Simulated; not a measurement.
# HC2Cl5: properties at the relaxed cell, part 3 of 4

This session takes HC2Cl5 and sets out to relax it again with other functionals.

DFT PBE+D3(BJ), scalar-relativistic, plane waves, PAW. The steps go on from the part before. Steps at another level of theory say so in their titles or inputs.

## 4. The cell under LDA

Input file input.yaml:

```yaml
crystal:
  lattice:
    - [6.5706860761, 0.0, -0.0583531909]
    - [0.0, 11.5102591555, 0.0]
    - [-3.0555006068, 0.0, 8.9918889999]
  atoms:
    - { symbol: H, position: [0.3451318719, 0.2071474923, 0.1324011101] }
    - { symbol: H, position: [0.6548681281, 0.7071474923, 0.3675988899] }
    - { symbol: H, position: [0.6548681281, 0.7928525077, 0.8675988899] }
    - { symbol: H, position: [0.3451318719, 0.2928525077, 0.6324011101] }
    - { symbol: C, position: [0.1657320768, 0.1641394163, 0.2796956304] }
    - { symbol: C, position: [0.8342679232, 0.6641394163, 0.2203043696] }
    - { symbol: C, position: [0.8342679232, 0.8358605837, 0.7203043696] }
    - { symbol: C, position: [0.1657320768, 0.3358605837, 0.7796956304] }
    - { symbol: C, position: [0.3710384427, 0.1555305577, 0.2337605117] }
    - { symbol: C, position: [0.6289615573, 0.6555305577, 0.2662394883] }
    - { symbol: C, position: [0.6289615573, 0.8444694423, 0.7662394883] }
    - { symbol: C, position: [0.3710384427, 0.3444694423, 0.7337605117] }
    - { symbol: Cl, position: [0.1152200019, 0.3141628933, 0.3036344292] }
    - { symbol: Cl, position: [0.8847799981, 0.8141628933, 0.1963655708] }
    - { symbol: Cl, position: [0.8847799981, 0.6858371067, 0.6963655708] }
    - { symbol: Cl, position: [0.1152200019, 0.1858371067, 0.8036344292] }
    - { symbol: Cl, position: [0.1962871766, 0.0862865656, 0.446787589] }
    - { symbol: Cl, position: [0.8037128234, 0.5862865656, 0.053212411] }
    - { symbol: Cl, position: [0.8037128234, 0.9137134344, 0.553212411] }
    - { symbol: Cl, position: [0.1962871766, 0.4137134344, 0.946787589] }
    - { symbol: Cl, position: [0.9430306849, 0.1070863737, 0.1318949649] }
    - { symbol: Cl, position: [0.0569693151, 0.6070863737, 0.3681050351] }
    - { symbol: Cl, position: [0.0569693151, 0.8929136263, 0.8681050351] }
    - { symbol: Cl, position: [0.9430306849, 0.3929136263, 0.6318949649] }
    - { symbol: Cl, position: [0.5988638882, 0.2135003858, 0.3749918473] }
    - { symbol: Cl, position: [0.4011361118, 0.7135003858, 0.1250081527] }
    - { symbol: Cl, position: [0.4011361118, 0.7864996142, 0.6250081527] }
    - { symbol: Cl, position: [0.5988638882, 0.2864996142, 0.8749918473] }
    - { symbol: Cl, position: [0.4218116821, 0.0098723511, 0.1930006012] }
    - { symbol: Cl, position: [0.5781883179, 0.5098723511, 0.3069993988] }
    - { symbol: Cl, position: [0.5781883179, 0.9901276489, 0.8069993988] }
    - { symbol: Cl, position: [0.4218116821, 0.4901276489, 0.6930006012] }
basis:
  ecutwfc: 420
kpoints:
  mp_grid: { grid: [4, 2, 4] }
hamiltonian:
  xc: lda
scf:
  occupations: { method: gaussian, width: 0.02 }
output:
  forces: true
  stress: true
  eigenvalues: true
relax:
  adjacent_minimum: "off"
  f_tol: 0.005
  max_steps: 50
  cell: { stress_tol: 0.05 }
```

Command:

```bash
$ dft run input.yaml --threads 8 --pin off --max-ram 22528MiB --backend cpu --events-out ev --progress --plain --runs-dir out
```

Log:

```text
Warning: RAYON_NUM_THREADS=8 ignored (pool sized by the plan → 8); use --threads N
Engine: dft, x86_64-unknown-linux-gnu
Pseudopotentials: kind: paw
Pseudopotential: H, paw, valence charge 1, recommended cutoff 420 eV (normal), H.paw
Pseudopotential: C, paw, valence charge 4, recommended cutoff 420 eV (normal), C.paw
Pseudopotential: Cl, paw, valence charge 7, recommended cutoff 420 eV (normal), Cl.paw
Functional definition: SPW92
  exchange = slater_x
  correlation = pw_c
Crystal: 32 atoms, lattice volume = 678.007 Å³
Basis set: ecut = 420 eV, 13205 PW (Γ)
Bands: 120, of which v1, the nominal top of the filled ones, is band 88 counted from 1 (87 counted from 0)
Symmetry: 4 space group operations
Space group: P21/c (ITA 14), of the structure as read, at distance tolerance 8.8e-5 Å
k-points: 20 of 32
Non-local potential: H, projectors of the file, l = 0: 2, l = 1: 1
Non-local potential: C, projectors of the file, l = 0: 2, l = 1: 2, l = 2: 1
Non-local potential: Cl, projectors of the file, l = 0: 2, l = 1: 2, l = 2: 2
PAW form: soft (Blöchl's): semilocal exchange-correlation on the pseudo side does not see the compensation charge
PAW frozen core: C, regenerated for the run's functional, and the local potential with it (the file was generated under x = pbe(κ = 0.804, μ = 0.2195149727645171), c = pbe(β = 0.06672455060314922))
PAW frozen core: Cl, regenerated for the run's functional, and the local potential with it (the file was generated under x = pbe(κ = 0.804, μ = 0.2195149727645171), c = pbe(β = 0.06672455060314922))
PAW one-centre angular grid: H, 110 points (default); XC on 64 Gauss nodes
PAW one-centre angular grid: C, 110 points (default); XC on 64 Gauss nodes
PAW one-centre angular grid: Cl, 110 points (default); XC on 64 Gauss nodes
Initial density: superposition of atomic densities (neutral atoms: chi_scale 0, normalization atom), corrected by the library's trained network
Initial wavefunctions: pseudopotential atomic-orbital guess
Functional: x = slater, c = lda
SCF iter   1: F=—  HF=-22891.994043 eV  |F-HF|=—  |Δ(HF+E_count)|=         —  Δρ=6.08e-3  dr2=1.80e-1  ethr=1.77e-3  ⟨swp⟩=6.0  Hψ=9895  notcnv=0  defer=129
preconditioner: auto → Resta (q_TF=auto, 2.179 Å⁻¹)  ε∞=3.3  [insulator: Δε(μ)=4.476 eV  Ē_g=12.450 eV  σ=0.020 eV  W_gap=1.00  n_scr=126 (ndim 8)  ℏωp=18.9 eV  f_vac=0.098  D(μ)=0.00/eV (n_scr^D=0)  ε∞_Penn≈3.3]
SCF iter   2: F=—  HF=-22891.954451 eV  |F-HF|=—  |Δ(HF+E_count)|=   3.96e-2  Δρ=3.24e-3  dr2=5.02e-2  ethr=1.02e-4  ⟨swp⟩=2.5  Hψ=4405  notcnv=0  defer=361
SCF iter   3: F=—  HF=-22891.940613 eV  |F-HF|=—  |Δ(HF+E_count)|=   1.38e-2  Δρ=4.40e-4  dr2=2.60e-3  ethr=2.85e-5  ⟨swp⟩=2.0  Hψ=3222  notcnv=0  defer=509
SCF iter   4: F=—  HF=-22891.940377 eV  |F-HF|=—  |Δ(HF+E_count)|=   2.36e-4  Δρ=2.14e-4  dr2=2.80e-4  ethr=1.48e-6  ⟨swp⟩=2.1  Hψ=3154  notcnv=0  defer=509
SCF iter   5: F=—  HF=-22891.940448 eV  |F-HF|=—  |Δ(HF+E_count)|=   7.10e-5  Δρ=6.66e-5  dr2=3.62e-5  ethr=1.59e-7  ⟨swp⟩=3.0  Hψ=4271  notcnv=0  defer=509
SCF iter   6: F=—  HF=-22891.940567 eV  |F-HF|=—  |Δ(HF+E_count)|=   1.18e-4  Δρ=1.56e-5  dr2=2.14e-6  ethr=2.06e-8  ⟨swp⟩=2.2  Hψ=3271  notcnv=0  defer=509
SCF iter   7: F=—  HF=-22891.940568 eV  |F-HF|=—  |Δ(HF+E_count)|=   1.11e-6  Δρ=4.75e-6  dr2=2.17e-7  ethr=1.21e-9  ⟨swp⟩=2.1  Hψ=3391  notcnv=0  defer=509
SCF iter   8: F=-22891.940568 eV  HF=-22891.940568 eV  |F-HF|=3.44e-8  |Δ(HF+E_count)|=   9.85e-8  Δρ=2.59e-6  dr2=5.82e-8  ethr=5.68e-11  ⟨swp⟩=13.6  Hψ=12581  notcnv=0
SCF 1 converged in 8 iterations: F = -22891.940568 eV  dr2 = 5.82e-8
relax step   1: F+E_penalty+E_count = -22891.94056805 eV  Δ(F+E_penalty+E_count) = +0.000e0 eV  max|allowed force component| = 4.700e-1 eV/Å  Δτ_max = 0.0000 Å  P = -2.453 GPa  Ω = 678.007 Å³  (8 SCF iters, dr2 threshold 1.00e-7 eV, accepted)
[... from here on, the SCF cycles and remarks between the steps are left out ...]
relax step   2: F+E_penalty+E_count = -22892.47023754 eV  Δ(F+E_penalty+E_count) = -5.297e-1 eV  max|allowed force component| = 2.909e-1 eV/Å  Δτ_max = 0.0901 Å  P = -0.657 GPa  Ω = 595.701 Å³  energy of the carried Pulay correction = +5.224e-2 eV  (7 SCF iters, dr2 threshold 3.20e-6 eV, accepted)
relax step   3: F+E_penalty+E_count = -22892.49686089 eV  Δ(F+E_penalty+E_count) = -2.662e-2 eV  max|allowed force component| = 7.853e-2 eV/Å  Δτ_max = 0.0420 Å  P = +0.207 GPa  Ω = 584.380 Å³  energy of the carried Pulay correction = +5.997e-2 eV  (6 SCF iters, dr2 threshold 3.20e-6 eV, accepted)
relax step   4: F+E_penalty+E_count = -22892.49715355 eV  Δ(F+E_penalty+E_count) = -2.927e-4 eV  max|allowed force component| = 2.642e-2 eV/Å  Δτ_max = 0.0253 Å  P = +0.023 GPa  Ω = 590.448 Å³  energy of the carried Pulay correction = +5.581e-2 eV  (6 SCF iters, dr2 threshold 3.85e-7 eV, accepted)
relax step   5: F+E_penalty+E_count = -22892.49846707 eV  Δ(F+E_penalty+E_count) = -1.314e-3 eV  max|allowed force component| = 2.301e-2 eV/Å  Δτ_max = 0.0093 Å  P = -0.023 GPa  Ω = 588.950 Å³  energy of the carried Pulay correction = +5.683e-2 eV  (6 SCF iters, dr2 threshold 4.36e-8 eV, accepted)
relax step   6: F+E_penalty+E_count = -22892.49882237 eV  Δ(F+E_penalty+E_count) = -3.553e-4 eV  max|allowed force component| = 4.730e-3 eV/Å  Δτ_max = 0.0032 Å  P = -0.000 GPa  Ω = 588.915 Å³  energy of the carried Pulay correction = +5.686e-2 eV  (5 SCF iters, dr2 threshold 3.31e-8 eV, accepted)
relax step   7: F+E_penalty+E_count = -22892.46577424 eV  Δ(F+E_penalty+E_count) = +3.305e-2 eV  max|allowed force component| = 8.083e-3 eV/Å  Δτ_max = 0.0000 Å  P = -0.074 GPa  Ω = 588.915 Å³  stress off target by 7.92e-2 GPa  SCF on the basis re-selected at this cell (its energy is not comparable with the rows above)  (6 SCF iters)
relax step   8: F+E_penalty+E_count = -22892.46898721 eV  Δ(F+E_penalty+E_count) = -3.213e-3 eV  max|allowed force component| = 7.055e-3 eV/Å  Δτ_max = 0.0103 Å  P = +0.022 GPa  Ω = 584.968 Å³  energy of the carried Pulay correction = +2.660e-3 eV  (7 SCF iters, dr2 threshold 1.57e-8 eV, accepted)
relax step   9: F+E_penalty+E_count = -22892.46873627 eV  Δ(F+E_penalty+E_count) = +2.509e-4 eV  max|allowed force component| = 4.764e-3 eV/Å  Δτ_max = 0.0060 Å  P = -0.002 GPa  Ω = 585.642 Å³  energy of the carried Pulay correction = +2.230e-3 eV  (7 SCF iters, dr2 threshold 3.11e-9 eV, accepted)
relax step  10: F+E_penalty+E_count = -22892.46648757 eV  Δ(F+E_penalty+E_count) = +2.249e-3 eV  max|allowed force component| = 4.354e-3 eV/Å  Δτ_max = 0.0000 Å  P = -0.005 GPa  Ω = 585.642 Å³  stress off target by 1.20e-2 GPa  SCF on the basis re-selected at this cell (its energy is not comparable with the rows above)  (4 SCF iters)
basis re-selected at this cell: Δ(F+E_penalty+E_count) = +2.249e-3 eV, ΔP = -0.003 GPa vs the last step (what re-selecting the basis moved, of the pressure what is left beyond the Pulay correction that the steps carried, after the strain that the cell walked since its last selection, with what the two solves' SCF thresholds leave and, on support functions, any second-order correction that the steps lacked; it is no measure of the basis error at this ecutwfc). This SCF's stress stands 1.20e-2 GPa from its target on what of the cell is left free (relax.cell.stress_tol is 5.00e-2 GPa) and its largest allowed force component is 4.35e-3 eV/Å (relax.f_tol is 5.00e-3 eV/Å): within both
SCF converged after 4 iterations
Free energy (F): -22892.466488 eV
Harris-Foulkes:  -22892.466488 eV  (|F-HF|=2.11e-10)
Internal energy: -22892.466488 eV  (E = F + TS)
E sigma→0 (E₀):  -22892.466488 eV
Fermi energy:    3.993304 eV
--- Per-component energies (eV) ---
  E_band       = -763.997966
  E_kinetic    = 3979.961382
  E_local      = -7337.959646  (includes V_loc(G=0)·N_el)
  E_nonlocal   = 835.747843
  E_hartree    = 2354.599790
  E_xc         = -2521.939805
  E_vxc        = -2932.211130  (∫ρ·V_xc dr)
  E_paw        = -13234.050071  (= ΣΔE_a)
  E_vpaw       = -18.733111  (= ΣTr[D̂ρ^β])
  E_aug_tail   = -0.003007  (compensation charges beyond the density's cutoff)
  E_ewald      = -6973.135469
  E_core_change = 4.312495  (= ΣΔE_core)
  E_smearing   = -0.000000  (= −TS)
  E_closure    = 0.000000  (closes the sum)
  Σ components = -22892.466488   (vs F -22892.466488, Δ=0.00e0)
--- Forces (eV/Å), atoms counted from 1 ---
  atom   1  H     -0.00234436    -0.00109304     0.00281062
  atom   2  H      0.00234436    -0.00109304    -0.00281062
  atom   3  H      0.00234436     0.00109304    -0.00281062
  atom   4  H     -0.00234436     0.00109304     0.00281062
  atom   5  C      0.00270403    -0.00026028     0.00000296
  atom   6  C     -0.00270403    -0.00026028    -0.00000296
  atom   7  C     -0.00270403     0.00026028    -0.00000296
  atom   8  C      0.00270403     0.00026028     0.00000296
  atom   9  C      0.00221381     0.00023818    -0.00435424
  atom  10  C     -0.00221381     0.00023818     0.00435424
  atom  11  C     -0.00221381    -0.00023818     0.00435424
  atom  12  C      0.00221381    -0.00023818    -0.00435424
  atom  13  Cl     0.00041796    -0.00096466    -0.00035050
  atom  14  Cl    -0.00041796    -0.00096466     0.00035050
  atom  15  Cl    -0.00041796     0.00096466     0.00035050
  atom  16  Cl     0.00041796     0.00096466    -0.00035050
  atom  17  Cl    -0.00159453     0.00088015    -0.00015660
  atom  18  Cl     0.00159453     0.00088015     0.00015660
  atom  19  Cl     0.00159453    -0.00088015     0.00015660
  atom  20  Cl    -0.00159453    -0.00088015    -0.00015660
  atom  21  Cl    -0.00097851     0.00009870     0.00016198
  atom  22  Cl     0.00097851     0.00009870    -0.00016198
  atom  23  Cl     0.00097851    -0.00009870    -0.00016198
  atom  24  Cl    -0.00097851    -0.00009870     0.00016198
  atom  25  Cl    -0.00148606    -0.00054234     0.00026146
  atom  26  Cl     0.00148606    -0.00054234    -0.00026146
  atom  27  Cl     0.00148606     0.00054234    -0.00026146
  atom  28  Cl    -0.00148606     0.00054234     0.00026146
  atom  29  Cl     0.00002799     0.00124469    -0.00072478
  atom  30  Cl    -0.00002799     0.00124469     0.00072478
  atom  31  Cl    -0.00002799    -0.00124469     0.00072478
  atom  32  Cl     0.00002799    -0.00124469    -0.00072478
  max |Σ_I F_I| component: 1.30e-18 eV/Å
--- Stress (GPa, compression-positive) ---
       -0.009992      -0.000000      -0.005080
       -0.000000      -0.005209       0.000000
       -0.005080       0.000000       0.000739
  P = ⅓ Tr σ = -0.0048 GPa (-0.048 kbar)
--- Band table (eV; the first three rows and the last of 20) ---
  k-point 0: bands = ["-15.9926", "-15.8908", "-15.8525", "-15.8469", "-14.1055", "-14.0151", "-13.9908", "-13.9852", "-13.0838", "-12.8397", "-12.7633", "-12.7515", "-12.6825", "-12.6142", "-12.6072", "-12.5402", "-12.3192", "-12.1683", "-12.1072", "-12.0832", "-9.3351", "-9.1082", "-9.0569", "-8.9289", "-6.3819", "-6.3445", "-6.3205", "-6.1197", "-4.6187", "-4.5461", "-4.5018", "-4.3246", "-4.2736", "-4.2645", "-4.1655", "-4.0852", "-3.9365", "-3.9287", "-3.9276", "-3.7928", "-3.1452", "-2.9912", "-2.8406", "-2.7753", "-2.6149", "-2.3681", "-2.3540", "-2.2628", "-0.7149", "-0.7070", "-0.6944", "-0.5064", "-0.4056", "-0.3455", "-0.3229", "-0.2945", "-0.1895", "-0.0765", "0.0278", "0.1517", "0.1640", "0.3359", "0.3650", "0.3915", "0.4871", "0.4960", "0.6020", "0.6132", "0.6236", "0.7066", "0.7333", "0.7583", "0.8145", "0.8270", "0.8634", "0.9743", "0.9806", "1.0293", "1.1316", "1.2616", "1.2928", "1.3095", "1.3278", "1.3311", "1.4786", "1.5832", "1.6173", "1.8129", "6.1737", "6.4789", "6.5178", "6.7243", "6.7572", "6.8736", "6.9161", "6.9654", "6.9717", "7.0886", "7.3160", "7.4214", "7.7015", "7.7909", "7.9218", "8.0422", "8.3886", "8.7087", "8.7095", "8.7622", "8.8507", "9.5352", "9.6929", "9.9036", "9.9152", "10.0858", "10.1031", "10.2465", "10.5464", "10.6565", "10.9253", "10.9767"]
[... 3 lines left out ...]
--- Relaxed structure (8 steps of the walk, 8 accepted, 2 SCFs on fresh bases) ---
  F+E_penalty+E_count = -22892.46648757 eV   max|allowed force component| = 4.354e-3 eV/Å   (the final SCF, on the basis selected at the relaxed cell)
  cell:  # Å, volume = 585.6424 Å³
    - [6.293341817102109, 1.951840037265798e-18, -0.06714349696451713]
    - [4.519208728976832e-18, 10.909304376244389, 1.2386841404876e-16]
    - [-2.942381657284194, 9.556714317599357e-17, 8.561492849503733]
  atoms:
    - { symbol: H, position: [0.3424583223036672, 0.21118832661874223, 0.12277278024816833] }
    - { symbol: H, position: [0.6575416776963325, 0.7111883266187422, 0.37722721975183165] }
    - { symbol: H, position: [0.6575416776963326, 0.7888116733812577, 0.8772272197518317] }
    - { symbol: H, position: [0.3424583223036672, 0.2888116733812577, 0.6227727802481683] }
    - { symbol: C, position: [0.16343457361486238, 0.16558667153475504, 0.2802874916144543] }
    - { symbol: C, position: [0.8365654263851375, 0.6655866715347548, 0.21971250838554568] }
    - { symbol: C, position: [0.8365654263851374, 0.8344133284652449, 0.7197125083855457] }
    - { symbol: C, position: [0.16343457361486244, 0.3344133284652449, 0.7802874916144544] }
    - { symbol: C, position: [0.372256533593951, 0.15626722690801792, 0.23043624539048546] }
    - { symbol: C, position: [0.6277434664060489, 0.6562672269080179, 0.26956375460951454] }
    - { symbol: C, position: [0.627743466406049, 0.8437327730919817, 0.7695637546095146] }
    - { symbol: C, position: [0.37225653359395094, 0.34373277309198197, 0.7304362453904854] }
    - { symbol: Cl, position: [0.11317656480356793, 0.3221384218527778, 0.30622967233974613] }
    - { symbol: Cl, position: [0.8868234351964318, 0.8221384218527775, 0.19377032766025387] }
    - { symbol: Cl, position: [0.8868234351964321, 0.677861578147222, 0.693770327660254] }
    - { symbol: Cl, position: [0.11317656480356791, 0.17786157814722217, 0.8062296723397461] }
    - { symbol: Cl, position: [0.20159642207775133, 0.08416737126137393, 0.4547417655417562] }
    - { symbol: Cl, position: [0.7984035779222487, 0.5841673712613737, 0.04525823445824369] }
    - { symbol: Cl, position: [0.7984035779222485, 0.9158326287386256, 0.5452582344582436] }
    - { symbol: Cl, position: [0.20159642207775133, 0.41583262873862614, 0.9547417655417563] }
    - { symbol: Cl, position: [0.9309416527533387, 0.10525526428647973, 0.12823596499436193] }
    - { symbol: Cl, position: [0.06905834724666128, 0.6052552642864796, 0.37176403500563804] }
    - { symbol: Cl, position: [0.06905834724666138, 0.8947447357135203, 0.8717640350056381] }
    - { symbol: Cl, position: [0.930941652753339, 0.39474473571352015, 0.628235964994362] }
    - { symbol: Cl, position: [0.6094292723630861, 0.21620008803873975, 0.37706813085916663] }
    - { symbol: Cl, position: [0.3905707276369138, 0.7162000880387398, 0.12293186914083344] }
    - { symbol: Cl, position: [0.39057072763691386, 0.7837999119612599, 0.6229318691408335] }
    - { symbol: Cl, position: [0.6094292723630861, 0.28379991196126014, 0.8770681308591665] }
    - { symbol: Cl, position: [0.4209712677503719, 0.003622298212426969, 0.18857175486334343] }
    - { symbol: Cl, position: [0.579028732249628, 0.5036222982124268, 0.3114282451366567] }
    - { symbol: Cl, position: [0.5790287322496278, 0.9963777017875728, 0.8114282451366566] }
    - { symbol: Cl, position: [0.4209712677503721, 0.49637770178757307, 0.6885717548633433] }
```

Wall time 2.1 min (8 threads of Intel Xeon 6975P-C (Granite Rapids), shared host); peak memory 4.1 GiB.

Step by step:

```csv
step,energy from step 1 (eV/cell),largest force component (eV/Å),pressure (GPa),volume (Å³)
1,0.0000,0.4700,-2.45,678.01
2,-0.5297,0.2909,-0.66,595.70
3,-0.5563,0.0785,0.21,584.38
4,-0.5566,0.0264,0.02,590.45
5,-0.5579,0.0230,-0.02,588.95
6,-0.5583,0.0047,0.00,588.91
7,-0.5252,0.0081,-0.07,588.91
8,-0.5284,0.0071,0.02,584.97
9,-0.5282,0.0048,0.00,585.64
10,-0.5259,0.0044,0.00,585.64
```

Step 1 is the start. Steps 7, 10 each repeat the geometry before them on a plane-wave basis chosen anew, so the energy can jump there without any move.

|  | before | after | change |
| --- | --- | --- | --- |
| a (Å) | 6.571 | 6.294 | -4.2 % |
| b (Å) | 11.510 | 10.909 | -5.2 % |
| c (Å) | 9.497 | 9.053 | -4.7 % |
| β (°) | 109.28 | 109.58 | +0.3 % |
| volume (Å³/atom) | 21.19 | 18.30 | -13.6 % |
| shortest distance (Å) | 1.096 | 1.105 | +0.9 % |
| space group (0.01 Å) | P2_1/c | P2_1/c | same |

The run keeps the 4 symmetry operations of the start, so it could not have lowered the symmetry.

(Part 3 of 4 ends here.)
